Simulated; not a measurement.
Program: an electronic-structure code.

Input:

```yaml
crystal:
  lattice:
    - [5.70406, 0.0, 0.0]
    - [-2.85203, 4.939861, 0.0]
    - [0.0, 0.0, 15.20114]
  atoms:
    - { symbol: W, position: [0.0, 0.0, 0.0657845] }
    - { symbol: C, position: [0.33215796, 0.17427727, 0.15462919] }
    - { symbol: W, position: [-0.00820211, -0.00010658, 0.25753622] }
    - { symbol: C, position: [0.32656338, 0.13979331, 0.3279324] }
    - { symbol: W, position: [0.0, 0.5, 0.0657845] }
    - { symbol: C, position: [0.3375889, 0.65216687, 0.15573687] }
    - { symbol: W, position: [-0.00973549, 0.48667107, 0.25044832] }
    - { symbol: C, position: [0.30994551, 0.67687397, 0.33230267] }
    - { symbol: W, position: [0.5, 0.0, 0.0657845] }
    - { symbol: C, position: [0.82372007, 0.15924978, 0.1445942] }
    - { symbol: W, position: [0.50462271, -0.00365145, 0.25953471] }
    - { symbol: C, position: [0.83627404, 0.12353768, 0.34770729] }
    - { symbol: W, position: [0.5, 0.5, 0.0657845] }
    - { symbol: C, position: [0.85790547, 0.66082681, 0.15092238] }
    - { symbol: W, position: [0.50857809, 0.5049294, 0.25531984] }
    - { symbol: C, position: [0.79898087, 0.62149866, 0.3608987] }
    - { symbol: O, position: [0.86685079, 0.66969918, 0.43466872] }
basis:
  ecutwfc: 420.0
kpoints:
  mp_grid: { grid: [2, 2, 1] }
hamiltonian:
  xc: pbe
  pseudopotentials: { kind: paw, paw: { folder: soft_1 } }
scf:
  occupations: { method: fermi_dirac, width: 0.05 }
  lower_state_search: "off"
  max_iter: 80
md:
  timestep: 1
  n_steps: 25
  ensemble: nve
  temperature: 1050.0
  initial_velocities: maxwell_boltzmann
  seed: 590455
  constraints: [{ sites: [0, 4, 8, 12] }]
  masses: [{ species: W, mass: 0.0 }]
```

Run as:

```bash
$ dft run input.yaml --threads 1 --pin off --max-ram 3072MiB --backend cpu --events-out ev --progress --plain --runs-dir out
```

Task: Does this input run?

Result: The program refused the input.

```
Error: invalid value for `md.masses[].mass`: must be finite and > 0; got 0 u
```

The PBE dynamics run behind this (17 atoms in its input) lasted 0.03 s of wall time on one thread of Arm Neoverse V1. The host was shared, so the time is rough. The program was a development build.
